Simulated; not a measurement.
# Al2InN3: energy over volume and cell shape, part 2 of 4

How does the energy of Al2InN3 (Cmc2_1, No. 36; 12 atoms in the cell) change over two coordinates at once? A grid of runs gives the map.

DFT LDA, scalar-relativistic, plane waves, PAW.

## 3. Full relaxation

Input file input.yaml:

```yaml
crystal:
  lattice:
    - [4.8800190524, -2.8055151375, 0.0]
    - [4.8800190524, 2.8055151375, 0.0]
    - [0.0, 0.0, 5.1994618]
  atoms:
    - { symbol: Al, position: [0.00854286, 0.33490025, 0.99162672] }
    - { symbol: Al, position: [0.66509975, 0.99145714, 0.99162672] }
    - { symbol: Al, position: [0.99145714, 0.66509975, 0.49162672] }
    - { symbol: Al, position: [0.33490025, 0.00854286, 0.49162672] }
    - { symbol: In, position: [0.32191553, 0.67808447, 0.98638376] }
    - { symbol: In, position: [0.67808447, 0.32191553, 0.48638376] }
    - { symbol: "N", position: [0.03698256, 0.33358057, 0.35579997] }
    - { symbol: "N", position: [0.66641943, 0.96301744, 0.35579997] }
    - { symbol: "N", position: [0.96301744, 0.66641943, 0.85579997] }
    - { symbol: "N", position: [0.33358057, 0.03698256, 0.85579997] }
    - { symbol: "N", position: [0.29809134, 0.70190866, 0.40676283] }
    - { symbol: "N", position: [0.70190866, 0.29809134, 0.90676283] }
basis:
  ecutwfc: 520.0
kpoints:
  mp_grid: { grid: [6, 6, 6] }
hamiltonian:
  xc: lda
  pseudopotentials: { kind: paw, paw: { folder: soft_1 } }
scf:
  occupations: { method: gaussian, width: 0.02 }
output:
  forces: true
  stress: true
  eigenvalues: true
  write_density: true
  write_potential: true
  elf: true
  volumetric_format: npy
relax:
  adjacent_minimum: "off"
  f_tol: 0.005
  max_steps: 80
  cell: { stress_tol: 0.05 }
```

Started as:

```
dft run input.yaml --threads 4 --pin off --max-ram 8192MiB --backend cpu --events-out ev --progress --plain --runs-dir out
```

Standard output:

```text
Warning: <dir> the record states the generating functional pbe (its physics header spells it `PBE`), which answers neither for hamiltonian.xc's functional nor for the lda family's — results may be inconsistent (PPs are generated against a specific XC)
Warning: <dir> the record states the generating functional pbe (its physics header spells it `PBE`), which answers neither for hamiltonian.xc's functional nor for the lda family's — results may be inconsistent (PPs are generated against a specific XC)
Warning: <dir> the record states the generating functional pbe (its physics header spells it `PBE`), which answers neither for hamiltonian.xc's functional nor for the lda family's — results may be inconsistent (PPs are generated against a specific XC)
Warning: RAYON_NUM_THREADS=4 ignored (pool sized by the plan → 4); use --threads N
Engine: dft, aarch64-unknown-linux-gnu
Pseudopotentials: kind: paw
Pseudopotential: Al, paw, valence charge 3, recommended cutoff 420 eV (normal), <dir>
Pseudopotential: In, paw, valence charge 13, recommended cutoff 420 eV (normal), <dir>
Pseudopotential: N, paw, valence charge 5, recommended cutoff 420 eV (normal), <dir>
Functional definition: SPW92
  exchange = slater_x
  correlation = pw_c
Crystal: 12 atoms, lattice volume = 142.371 Å³
Basis set: ecut = 520 eV, 3843 PW (Γ)
Bands: 46, of which v1, the nominal top of the filled ones, is band 34 counted from 1 (33 counted from 0)
Symmetry: 4 space group operations
Space group: Cmc21 (ITA 36), of the structure as read, at distance tolerance 5.2e-5 Å
k-points: 52 of 216 (time reversal used)
Non-local potential: Al, projectors of the file, l = 0: 2, l = 1: 2, l = 2: 1
Non-local potential: In, projectors of the file, l = 0: 2, l = 1: 2, l = 2: 2, l = 3: 1
Non-local potential: N, projectors of the file, l = 0: 2, l = 1: 2, l = 2: 1
PAW form: soft (Blöchl's): semilocal exchange-correlation on the pseudo side does not see the compensation charge
PAW frozen core: Al, regenerated for the run's functional, and the local potential with it (the file was generated under x = pbe(κ = 0.804, μ = 0.2195149727645171), c = pbe(β = 0.06672455060314922))
PAW frozen core: In, regenerated for the run's functional, and the local potential with it (the file was generated under x = pbe(κ = 0.804, μ = 0.2195149727645171), c = pbe(β = 0.06672455060314922))
PAW frozen core: N, regenerated for the run's functional, and the local potential with it (the file was generated under x = pbe(κ = 0.804, μ = 0.2195149727645171), c = pbe(β = 0.06672455060314922))
PAW one-centre angular grid: Al, 110 points (default); XC on 64 Gauss nodes
PAW one-centre angular grid: In, 590 points (default); XC on 64 Gauss nodes
PAW one-centre angular grid: N, 110 points (default); XC on 64 Gauss nodes
Initial density: superposition of atomic densities (chi_scale 0.1, normalization cell, long waves kept (reshape's long-wave potential 0.07 eV rms))
Initial wavefunctions: pseudopotential atomic-orbital guess
Functional: x = slater, c = lda
SCF iter   1: F=—  HF=-15227.618944 eV  |F-HF|=—  |Δ(HF+E_count)|=         —  Δρ=1.05e-1  dr2=1.93e1  ethr=3.10e-3  ⟨swp⟩=6.3  Hψ=10050  notcnv=0  defer=55
preconditioner: auto → Resta (q_TF=auto, 2.412 Å⁻¹)  ε∞=4.0  [insulator: Δε(μ)=3.300 eV  Ē_g=14.897 eV  σ=0.020 eV  W_gap=1.00  n_scr=26 (ndim 8)  ℏωp=25.7 eV  f_vac=0.000  D(μ)=0.00/eV (n_scr^D=0)  ε∞_Penn≈4.0]
SCF iter   2: F=—  HF=-15222.589865 eV  |F-HF|=—  |Δ(HF+E_count)|=    5.03e0  Δρ=4.38e-2  dr2=3.17e0  ethr=3.10e-3  ⟨swp⟩=3.0  Hψ=5144  notcnv=0  defer=306
SCF iter   3: F=—  HF=-15221.576836 eV  |F-HF|=—  |Δ(HF+E_count)|=    1.01e0  Δρ=1.10e-2  dr2=1.38e-1  ethr=3.10e-3  ⟨swp⟩=2.0  Hψ=3338  notcnv=0  defer=306
SCF iter   4: F=—  HF=-15221.538871 eV  |F-HF|=—  |Δ(HF+E_count)|=   3.80e-2  Δρ=1.22e-3  dr2=1.86e-3  ethr=2.03e-4  ⟨swp⟩=2.0  Hψ=3127  notcnv=0  defer=307
SCF iter   5: F=—  HF=-15221.539320 eV  |F-HF|=—  |Δ(HF+E_count)|=   4.49e-4  Δρ=3.05e-4  dr2=1.28e-4  ethr=2.73e-6  ⟨swp⟩=2.7  Hψ=4081  notcnv=0  defer=307
SCF iter   6: F=—  HF=-15221.539316 eV  |F-HF|=—  |Δ(HF+E_count)|=   4.83e-6  Δρ=7.18e-5  dr2=5.46e-6  ethr=1.89e-7  ⟨swp⟩=2.0  Hψ=3786  notcnv=0  defer=307
SCF iter   7: F=—  HF=-15221.539250 eV  |F-HF|=—  |Δ(HF+E_count)|=   6.52e-5  Δρ=1.84e-5  dr2=3.68e-7  ethr=8.02e-9  ⟨swp⟩=2.7  Hψ=3896  notcnv=0  defer=307
SCF iter   8: F=-15221.539250 eV  HF=-15221.539250 eV  |F-HF|=6.34e-9  |Δ(HF+E_count)|=   1.26e-7  Δρ=3.29e-6  dr2=1.27e-8  ethr=1.47e-10  ⟨swp⟩=17.2  Hψ=19938  notcnv=0
SCF 1 converged in 8 iterations: F = -15221.539250 eV  dr2 = 1.27e-8
relax step   1: F+E_penalty+E_count = -15221.53925030 eV  Δ(F+E_penalty+E_count) = +0.000e0 eV  max|allowed force component| = 1.680e-1 eV/Å  Δτ_max = 0.0000 Å  P = -4.385 GPa  Ω = 142.371 Å³  (8 SCF iters, dr2 threshold 1.00e-7 eV, accepted)
Crystal: 12 atoms, lattice volume = 139.795 Å³
Basis set: ecut = 520 eV, 3779 PW (Γ)
Initial density: handed on by an earlier stage of this run
Initial wavefunctions: those handed on with the density
iter 1 solved again at ethr=4.87e-5 eV; its pass at ethr=3.10e-3 eV (dr2=3.31e-2 eV) is discarded
SCF iter   1: F=—  HF=-15221.601459 eV  |F-HF|=—  |Δ(HF+E_count)|=         —  Δρ=4.65e-3  dr2=3.33e-2  ethr=4.87e-5  ⟨swp⟩=4.0  Hψ=11205  notcnv=0
preconditioner: auto → Resta (q_TF=auto, 2.420 Å⁻¹)  ε∞=4.2  [insulator: Δε(μ)=2.435 eV  Ē_g=14.390 eV  σ=0.020 eV  W_gap=1.00  n_scr=26 (ndim 8)  ℏωp=25.9 eV  f_vac=0.000  D(μ)=0.00/eV (n_scr^D=0)  ε∞_Penn≈4.2]
SCF iter   2: F=—  HF=-15221.592949 eV  |F-HF|=—  |Δ(HF+E_count)|=   8.51e-3  Δρ=1.57e-3  dr2=4.34e-3  ethr=4.87e-5  ⟨swp⟩=2.2  Hψ=3774  notcnv=0
SCF iter   3: F=—  HF=-15221.591753 eV  |F-HF|=—  |Δ(HF+E_count)|=   1.20e-3  Δρ=3.98e-4  dr2=1.86e-4  ethr=6.38e-6  ⟨swp⟩=2.0  Hψ=3298  notcnv=0
SCF iter   4: F=—  HF=-15221.591656 eV  |F-HF|=—  |Δ(HF+E_count)|=   9.64e-5  Δρ=4.62e-5  dr2=2.83e-6  ethr=2.74e-7  ⟨swp⟩=2.0  Hψ=3443  notcnv=0
iter 5 did not close the SCF: its close was put off for the readings that it lacked (scf_convergence_deferred on its scf_iter line)
SCF iter   5: F=-15221.591657 eV  HF=-15221.591657 eV  |F-HF|=4.61e-8  |Δ(HF+E_count)|=   4.90e-7  Δρ=1.28e-5  dr2=2.33e-7  ethr=4.16e-9  ⟨swp⟩=2.0  Hψ=4157  notcnv=0
SCF iter   6: F=-15221.591657 eV  HF=-15221.591657 eV  |F-HF|=2.31e-9  |Δ(HF+E_count)|=   1.14e-8  Δρ=2.44e-6  dr2=6.85e-9  ethr=3.42e-10  ⟨swp⟩=9.4  Hψ=17271  notcnv=0
SCF 2 converged in 6 iterations: F = -15221.591657 eV  dr2 = 6.85e-9
relax step   2: F+E_penalty+E_count = -15221.59165698 eV  Δ(F+E_penalty+E_count) = -5.241e-2 eV  max|allowed force component| = 4.595e-2 eV/Å  Δτ_max = 0.0191 Å  P = -1.075 GPa  Ω = 139.795 Å³  energy of the carried Pulay correction = +1.666e-4 eV  (6 SCF iters, dr2 threshold 1.20e-6 eV, accepted)
Crystal: 12 atoms, lattice volume = 139.061 Å³
Basis set: ecut = 520 eV, 3749 PW (Γ)
iter 1 solved again at ethr=3.33e-6 eV; its pass at ethr=3.10e-3 eV (dr2=2.26e-3 eV) is discarded
SCF iter   1: F=—  HF=-15221.595618 eV  |F-HF|=—  |Δ(HF+E_count)|=         —  Δρ=1.22e-3  dr2=2.42e-3  ethr=3.33e-6  ⟨swp⟩=2.8  Hψ=9860  notcnv=0
preconditioner: auto → Resta (q_TF=auto, 2.422 Å⁻¹)  ε∞=4.2  [insulator: Δε(μ)=2.456 eV  Ē_g=14.409 eV  σ=0.020 eV  W_gap=1.00  n_scr=26 (ndim 8)  ℏωp=26.0 eV  f_vac=0.000  D(μ)=0.00/eV (n_scr^D=0)  ε∞_Penn≈4.2]
SCF iter   2: F=—  HF=-15221.594988 eV  |F-HF|=—  |Δ(HF+E_count)|=   6.30e-4  Δρ=4.52e-4  dr2=3.85e-4  ethr=3.33e-6  ⟨swp⟩=2.5  Hψ=3461  notcnv=0
SCF iter   3: F=—  HF=-15221.594802 eV  |F-HF|=—  |Δ(HF+E_count)|=   1.86e-4  Δρ=1.01e-4  dr2=1.61e-5  ethr=5.67e-7  ⟨swp⟩=2.1  Hψ=3288  notcnv=0
iter 4 did not close the SCF: its close was put off for the readings that it lacked (scf_convergence_deferred on its scf_iter line)
SCF iter   4: F=-15221.594798 eV  HF=-15221.594798 eV  |F-HF|=2.28e-8  |Δ(HF+E_count)|=   4.07e-6  Δρ=1.37e-5  dr2=2.66e-7  ethr=2.37e-8  ⟨swp⟩=2.6  Hψ=3866  notcnv=0
iter 5 did not close the SCF: its close was put off for the readings that it lacked (scf_convergence_deferred on its scf_iter line)
SCF iter   5: F=-15221.594798 eV  HF=-15221.594798 eV  |F-HF|=5.08e-9  |Δ(HF+E_count)|=   9.37e-9  Δρ=3.65e-6  dr2=1.99e-8  ethr=3.91e-10  ⟨swp⟩=2.2  Hψ=4145  notcnv=0
SCF iter   6: F=-15221.594798 eV  HF=-15221.594798 eV  |F-HF|=1.10e-9  |Δ(HF+E_count)|=  1.93e-10  Δρ=1.21e-6  dr2=1.49e-9  ethr=2.92e-11  ⟨swp⟩=7.5  Hψ=15100  notcnv=0
SCF 3 converged in 6 iterations: F = -15221.594798 eV  dr2 = 1.49e-9
relax step   3: F+E_penalty+E_count = -15221.59479776 eV  Δ(F+E_penalty+E_count) = -3.141e-3 eV  max|allowed force component| = 2.408e-2 eV/Å  Δτ_max = 0.0042 Å  P = -0.085 GPa  Ω = 139.061 Å³  energy of the carried Pulay correction = +2.146e-4 eV  (6 SCF iters, dr2 threshold 1.20e-6 eV, accepted)
[... 12 lines left out ...]
relax step   4: F+E_penalty+E_count = -15221.59496783 eV  Δ(F+E_penalty+E_count) = -1.701e-4 eV  max|allowed force component| = 5.296e-3 eV/Å  Δτ_max = 0.0015 Å  P = +0.011 GPa  Ω = 138.985 Å³  energy of the carried Pulay correction = +2.196e-4 eV  (6 SCF iters, accepted)
[... 12 lines left out ...]
relax step   5: F+E_penalty+E_count = -15221.59497270 eV  Δ(F+E_penalty+E_count) = -4.868e-6 eV  max|allowed force component| = 6.847e-4 eV/Å  Δτ_max = 0.0003 Å  P = +0.000 GPa  Ω = 138.992 Å³  energy of the carried Pulay correction = +2.191e-4 eV  (6 SCF iters, accepted)
Initial wavefunctions: pseudopotential atomic-orbital guess (no wavefunctions were taken with the density)
iter 1 solved again at ethr=9.10e-8 eV; its pass at ethr=3.10e-3 eV (dr2=6.18e-5 eV) is discarded
SCF iter   1: F=—  HF=-15221.594714 eV  |F-HF|=—  |Δ(HF+E_count)|=         —  Δρ=1.41e-5  dr2=2.37e-8  ethr=9.10e-8  ⟨swp⟩=4.0  Hψ=17992  notcnv=0
SCF iter   2: F=—  HF=-15221.594736 eV  |F-HF|=—  |Δ(HF+E_count)|=   2.18e-5  Δρ=7.32e-6  dr2=6.86e-9  ethr=3.48e-11  ⟨swp⟩=2.0  Hψ=4161  notcnv=0
SCF iter   3: F=—  HF=-15221.594736 eV  |F-HF|=—  |Δ(HF+E_count)|=   1.13e-8  Δρ=9.56e-7  dr2=1.39e-10  ethr=1.01e-11  ⟨swp⟩=1.0  Hψ=2392  notcnv=0
iter 4 did not close the SCF: its close was put off for the readings that it lacked (scf_convergence_deferred on its scf_iter line)
SCF iter   4: F=-15221.594736 eV  HF=-15221.594736 eV  |F-HF|=1.82e-12  |Δ(HF+E_count)|=  1.58e-10  Δρ=6.48e-8  dr2=1.99e-12  ethr=1.00e-12  ⟨swp⟩=1.0  Hψ=2392  notcnv=0
iter 5 did not close the SCF: its close was put off for the readings that it lacked (scf_convergence_deferred on its scf_iter line)
SCF iter   5: F=-15221.594736 eV  HF=-15221.594736 eV  |F-HF|=3.64e-12  |Δ(HF+E_count)|=  7.28e-12  Δρ=9.49e-9  dr2=8.12e-14  ethr=1.00e-12  ⟨swp⟩=1.0  Hψ=2392  notcnv=0
iter 6 did not close the SCF: its close was put off for the readings that it lacked (scf_convergence_deferred on its scf_iter line)
SCF iter   6: F=-15221.594736 eV  HF=-15221.594736 eV  |F-HF|=7.28e-12  |Δ(HF+E_count)|=  1.82e-12  Δρ=1.81e-9  dr2=3.97e-15  ethr=1.00e-12  ⟨swp⟩=1.0  Hψ=2392  notcnv=0
iter 7 did not close the SCF: its close was put off for the readings that it lacked (scf_convergence_deferred on its scf_iter line)
SCF iter   7: F=-15221.594736 eV  HF=-15221.594736 eV  |F-HF|=3.64e-12  |Δ(HF+E_count)|=    0.00e0  Δρ=5.27e-10  dr2=6.29e-16  ethr=1.00e-12  ⟨swp⟩=1.0  Hψ=2392  notcnv=0
SCF iter   8: F=-15221.594736 eV  HF=-15221.594736 eV  |F-HF|=3.64e-12  |Δ(HF+E_count)|=  3.64e-12  Δρ=1.79e-10  dr2=7.46e-17  ethr=1.00e-12  ⟨swp⟩=2.0  Hψ=5658  notcnv=0
SCF 6 converged in 8 iterations: F = -15221.594736 eV  dr2 = 7.46e-17
relax step   6: F+E_penalty+E_count = -15221.59473557 eV  Δ(F+E_penalty+E_count) = +2.371e-4 eV  max|allowed force component| = 6.910e-4 eV/Å  Δτ_max = 0.0000 Å  P = +0.002 GPa  Ω = 138.992 Å³  stress off target by 7.26e-3 GPa  SCF on the basis re-selected at this cell (its energy is not comparable with the rows above)  (8 SCF iters)
basis re-selected at this cell: Δ(F+E_penalty+E_count) = +2.371e-4 eV, ΔP = +0.002 GPa vs the last step (what re-selecting the basis moved, of the pressure what is left beyond the Pulay correction that the steps carried, after the strain that the cell walked since its last selection, with what the two solves' SCF thresholds leave and, on support functions, any second-order correction that the steps lacked; it is no measure of the basis error at this ecutwfc). This SCF's stress stands 7.26e-3 GPa from its target on what of the cell is left free (relax.cell.stress_tol is 5.00e-2 GPa) and its largest allowed force component is 6.91e-4 eV/Å (relax.f_tol is 5.00e-3 eV/Å): within both
SCF converged after 8 iterations
Free energy (F): -15221.594736 eV
Harris-Foulkes:  -15221.594736 eV  (|F-HF|=3.64e-12)
Internal energy: -15221.594736 eV  (E = F + TS)
E sigma→0 (E₀):  -15221.594736 eV
Fermi energy:    9.446822 eV
--- Per-component energies (eV) ---
  E_band       = 60.811277
  E_kinetic    = 1324.789335
  E_local      = -3455.812092  (includes V_loc(G=0)·N_el)
  E_nonlocal   = 922.919248
  E_hartree    = 1366.928734
  E_xc         = -792.547256
  E_vxc        = -756.523219  (∫ρ·V_xc dr)
  E_paw        = -10639.453221  (= ΣΔE_a)
  E_vpaw       = -708.419006  (= ΣTr[D̂ρ^β])
  E_aug_tail   = -0.000456  (compensation charges beyond the density's cutoff)
  E_ewald      = -3949.691227
  E_core_change = 1.272200  (= ΣΔE_core)
  E_smearing   = -0.000000  (= −TS)
  E_closure    = -0.000000  (closes the sum)
  Σ components = -15221.594736   (vs F -15221.594736, Δ=0.00e0)
--- Forces (eV/Å), atoms counted from 1 ---
  atom   1  Al    -0.00063434     0.00021477     0.00057556
  atom   2  Al     0.00063434     0.00021477     0.00057556
  atom   3  Al     0.00063434    -0.00021477     0.00057556
  atom   4  Al    -0.00063434    -0.00021477     0.00057556
  atom   5  In     0.00000000     0.00026502     0.00007562
  atom   6  In     0.00000000    -0.00026502     0.00007562
  atom   7  N      0.00012981     0.00052099    -0.00069015
  atom   8  N     -0.00012981     0.00052099    -0.00069015
  atom   9  N     -0.00012981    -0.00052099    -0.00069015
  atom  10  N      0.00012981    -0.00052099    -0.00069015
  atom  11  N      0.00000000    -0.00004252     0.00015845
  atom  12  N     -0.00000000     0.00004252     0.00015845
  max |Σ_I F_I| component: 9.78e-6 eV/Å
--- Stress (GPa, compression-positive) ---
        0.000048       0.000000       0.000000
        0.000000       0.007256       0.000000
        0.000000       0.000000      -0.000990
  P = ⅓ Tr σ = 0.0021 GPa (0.021 kbar)
--- Band table (eV; the first three rows and the last of 52) ---
  k-point 0: bands = ["-6.6032", "-5.9876", "-5.6377", "-5.4151", "-5.3647", "-5.2262", "-4.5356", "-4.4717", "-4.4614", "-4.3887", "-4.2821", "-3.6185", "-3.2473", "-3.2089", "-2.8918", "-2.6285", "2.3487", "3.4822", "3.5770", "3.8823", "4.0348", "4.6347", "4.6506", "5.6370", "5.8035", "5.8171", "6.0104", "6.0222", "6.1271", "7.5885", "7.5998", "8.1679", "8.1686", "8.2242", "10.6695", "12.8809", "13.3557", "13.7295", "16.0261", "16.1079", "16.1918", "16.5128", "17.2877", "17.3139", "17.8292", "18.5472"]
  k-point 1: bands = ["-6.5202", "-5.9637", "-5.5982", "-5.4101", "-5.3671", "-5.2607", "-4.5237", "-4.4897", "-4.4577", "-4.3966", "-4.2934", "-3.7298", "-3.2355", "-3.2012", "-2.9196", "-2.7496", "2.7231", "3.5320", "3.6315", "3.7027", "3.8403", "4.2262", "4.2401", "5.6919", "5.7314", "6.1138", "6.1924", "6.5378", "6.6061", "7.6064", "7.6228", "7.7163", "8.1167", "8.1381", "11.1363", "12.9469", "13.6913", "13.9951", "15.9219", "15.9431", "16.0801", "16.5318", "16.6113", "16.6918", "17.6319", "18.0616"]
  k-point 2: bands = ["-6.3031", "-5.9441", "-5.5053", "-5.3980", "-5.3740", "-5.3449", "-4.5092", "-4.4925", "-4.4479", "-4.4148", "-4.3198", "-4.0277", "-3.2093", "-3.1883", "-2.9745", "-2.9242", "3.2754", "3.2954", "3.4598", "3.7253", "4.0093", "4.0476", "4.0716", "5.1951", "5.2183", "6.3247", "6.6993", "6.8058", "7.4267", "7.5005", "7.7226", "7.8969", "7.9792", "8.0427", "11.9684", "13.0571", "14.4798", "14.6015", "15.4274", "15.5000", "15.6755", "15.6855", "15.9935", "16.3607", "17.3167", "17.4454"]
  k-point 51: bands = ["-5.7729", "-5.7729", "-5.7124", "-5.7124", "-5.0698", "-5.0698", "-4.4628", "-4.4628", "-4.4606", "-4.4606", "-4.0480", "-4.0480", "-3.8313", "-3.8313", "-3.2363", "-3.2363", "2.6854", "2.6854", "3.8820", "3.8820", "4.4063", "4.4063", "6.3887", "6.3887", "6.4064", "6.4064", "6.5263", "6.5263", "7.0497", "7.0497", "7.2497", "7.2497", "7.5513", "7.5513", "12.9621", "12.9621", "13.9439", "13.9439", "14.1574", "14.1574", "15.6204", "15.6204", "17.1583", "17.1583", "17.4957", "17.4957"]
--- Relaxed structure (5 steps of the walk, 5 accepted, 1 SCFs on fresh bases) ---
  F+E_penalty+E_count = -15221.59473557 eV   max|allowed force component| = 6.910e-4 eV/Å   (the final SCF, on the basis selected at the relaxed cell)
  cell:  # Å, volume = 138.9917 Å³
    - [4.836235826570818, -2.78140431366872, 2.329003054073956e-18]
    - [4.836235826570818, 2.78140431366872, -2.329003054073954e-18]
    - [1.1506483544556773e-33, -4.316341854612739e-18, 5.166390092653607]
  atoms:
    - { symbol: Al, position: [0.007941521104449512, 0.33498654076959994, 0.9916859603617423] }
    - { symbol: Al, position: [0.6650134592304002, 0.9920584788955507, 0.9916859603617423] }
    - { symbol: Al, position: [0.9920584788955507, 0.6650134592304002, 0.4916859603617424] }
    - { symbol: Al, position: [0.33498654076959994, 0.007941521104449512, 0.4916859603617424] }
    - { symbol: In, position: [0.32219997607935724, 0.677800023920643, 0.9874513034263492] }
    - { symbol: In, position: [0.677800023920643, 0.32219997607935724, 0.487451303426349] }
    - { symbol: N, position: [0.03509413911276893, 0.3333735309593222, 0.3562094523430901] }
    - { symbol: N, position: [0.6666264690406781, 0.9649058608872313, 0.3562094523430901] }
    - { symbol: N, position: [0.9649058608872313, 0.6666264690406781, 0.85620945234309] }
    - { symbol: N, position: [0.3333735309593222, 0.03509413911276893, 0.85620945234309] }
    - { symbol: N, position: [0.3002606420628286, 0.6997393579371716, 0.40475784116398655] }
    - { symbol: N, position: [0.6997393579371716, 0.3002606420628286, 0.9047578411639868] }
```

It took 2.2 min on 4 threads of Arm Neoverse N1, shared host; peak memory 0.72 GiB.

Relaxation path:

| step | E - E(step 1) (eV/cell) | largest force component (eV/Å) | pressure (GPa) | volume (Å³) |
| --- | --- | --- | --- | --- |
| 1 | 0.0000 | 0.1680 | -4.38 | 142.37 |
| 2 | -0.0524 | 0.0460 | -1.07 | 139.80 |
| 3 | -0.0555 | 0.0241 | -0.09 | 139.06 |
| 4 | -0.0557 | 0.0053 | 0.01 | 138.99 |
| 5 | -0.0557 | 0.0007 | 0.00 | 138.99 |
| 6 | -0.0555 | 0.0007 | 0.00 | 138.99 |

Step 1 is the start. Step 6 repeats the geometry before it on a plane-wave basis chosen anew for that cell, so its energy need not be comparable with the rows above.

Lengths and angles in the start's conventional setting:

|  | before | after | change |
| --- | --- | --- | --- |
| a (Å) | 9.760 | 9.672 | -0.9 % |
| b (Å) | 5.611 | 5.563 | -0.9 % |
| c (Å) | 5.199 | 5.166 | -0.6 % |
| volume (Å³/atom) | 11.86 | 11.58 | -2.4 % |
| shortest distance (Å) | 1.888 | 1.877 | -0.6 % |
| space group (0.01 Å) | Cmc2_1 | Cmc2_1 | same |

Forces and stress were held to the start's 4 operations: a distortion of lower symmetry was not tested.

The maps below are laid out on this run's own conventional cell (a, b, c = 9.672, 5.563, 5.166 Å).

Density in a lattice plane of the grid's cell (edges 9.67 and 5.17 Å, at 0.164 of the third edge), which holds Al and In and N.

Ten even steps from ' ' (0.05 e/Å³) to '@' (10.18 e/Å³):
```
                      --++--                    
                                                
                                                
                                                
                      ......                    
      ..----..        ::--::        ..----..    
      ..--::          ......          ::--..    
                                                
                      ::--::                    
                    ..**@@**..                  
```
Columns run along the first of these edges and rows up along the second, over one cell in 24 and 10 even steps from the bottom left corner. Atoms in the plane (fractional): Al at (0.17, 0.99), Al at (0.83, 0.99), In at (0.50, 0.99), N at (0.18, 0.36), N at (0.82, 0.36).

ELF in the same plane.

Values, 6 rows by 12 columns:
```
0.70 0.56 0.07 0.46 0.55 0.18 0.24 0.18 0.55 0.46 0.07 0.56
0.19 0.12 0.07 0.11 0.24 0.11 0.14 0.11 0.24 0.11 0.07 0.12
0.25 0.24 0.76 0.78 0.13 0.77 0.73 0.77 0.13 0.78 0.76 0.24
0.16 0.56 0.28 0.82 0.16 0.72 0.59 0.72 0.16 0.82 0.28 0.56
0.09 0.24 0.86 0.57 0.06 0.18 0.20 0.18 0.06 0.57 0.86 0.24
0.75 0.64 0.22 0.24 0.37 0.23 0.00 0.23 0.37 0.24 0.22 0.64
```
Columns run along the first of these edges and rows up along the second, over one cell in 12 and 6 even steps from the bottom left corner. Atoms in the plane (fractional): Al at (0.17, 0.99), Al at (0.83, 0.99), In at (0.50, 0.99), N at (0.18, 0.36), N at (0.82, 0.36).

Both are smooth fields of the valence electrons: close to the nuclei they are not physical.

The highest ELF values outside the cores: 0.90 on the N–Al line, 0.7 Å from N; 0.80 in the shell around N, 0.7 Å from N.

[end of part 2 of 4]
